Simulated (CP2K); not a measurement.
## Nb2CN under changes of volume

One of the cells (11.340 Å³/atom); the others are scaled copies at fixed shape and fractional positions:

```
Nb N C
1.0
     5.50453    0.00000    0.00000
     4.58780    3.04169    0.00000
     4.58780    1.38270    2.70924
Nb N C
2 1 1
Direct
  0.25660 0.25660 0.25660
  0.74340 0.74340 0.74340
  0.50000 0.50000 0.50000
  0.00000 0.00000 0.00000
```

The cell comes from a database or a generator and needn't be the stable form of this composition.

| Item | Value |
| --- | --- |
| Program | CP2K 2026.2 |
| Functional | PBEsol |
| Potentials or basis | POTENTIAL_UZH Nb GTH-PBE-q13, N GTH-PBE-q5, C GTH-PBE-q4; TZVP-MOLOPT-PBE-GTH basis |
| Density cutoff | 6123 eV |
| k mesh | 10 × 10 × 10 |
| Occupations | fermi-dirac, width 0.05 eV |
| Spin | no spin polarisation |

```tsv
volume (Å³/atom)	energy over the lowest point (meV/atom)	pressure (GPa)	largest force (eV/Å)
10.660	9.72	10.6	0.703
10.887	0.00	3.3	0.531
11.113	0.14	-3.3	0.371
11.340	9.12	-9.2	0.222
11.567	26.02	-14.5	0.083
11.794	?	?	?
12.021	80.34	-23.5	0.166
```

What does the run at 11.794 Å³/atom give?

Energy over the lowest point 50.01 meV/atom; pressure -19.2 GPa; largest force 0.046 eV/Å.

Worked out: A Birch-Murnaghan fit of order 3 (a polynomial in V^(-2/3)) to the other rows has its minimum at 11.00 Å³/atom with B0 = V·E''(V) = 320 GPa and B' = 4.4 at fixed shape and positions, which overstates the stiffness. It gives 50.01 meV/atom at 11.794 Å³/atom, against the run's 50.01, and -dE/dV = -19.3 GPa, against -19.2.

Energies are extrapolated to zero smearing.

Caveats: the potentials were made for another functional, which shifts forces and pressure; the basis of atomic orbitals isn't converged, which shifts pressures, moduli and gaps.

Cost: 7 timed runs behind this (PBEsol single point; inputs of 4 atoms) took 2.1 to 3.5 min of wall time each (median 3 min), on 3 MPI ranks of Arm Neoverse V2. Launch command: `OMP_NUM_THREADS=1 mpirun -n 3 cp2k.psmp -i nb2cn_eos.inp -o nb2cn_eos.out`. The hosts were shared with other jobs.
